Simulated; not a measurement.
## InPt: the effect of functional

The system is InPt.

```xyz
2
Lattice="1.5501 0.8950 4.2403 -1.5501 0.8950 4.2403 0.0000 -1.7899 4.2403" Properties=species:S:1:pos:R:3 pbc="T T T"
Pt    0.0000    0.0000    0.0000
In    0.0000    0.0000    6.3604
```

The cell comes from a database or a generator and needn't be the stable form of this composition.

The cell isn't the ideal one: volume scaled by 0.94.

Alike in all runs:

```yaml
Program: an electronic-structure code
Task: single point
Potentials_or_basis: all-electron LAPW, scalar-relativistic
Cutoff: 267 eV (chosen from the basis error)
Basis_error_allowed: 0.001 eV/atom
k_mesh: 10 × 10 × 10
Occupations: fermi-dirac, width 0.05 eV
Spin: no spin polarisation
```

Q: One run gave: pressure -2.3 GPa. Which functional did it use?
A. LDA
B. r2SCAN
C. PBEsol

A: A.

| functional | pressure (GPa) |
| --- | --- |
| LDA | -2.3 |
| PBEsol | 1.9 |
| r2SCAN | 4.8 |

Wall times with 2 atoms in the input: LDA single point, 49 s; PBEsol single point, 50 s; r2SCAN single point, 62 s. They ran on one thread of Arm Neoverse V2. The times give a sense of scale, and aren't a controlled comparison. The hosts were shared with other jobs. The program was a development build.
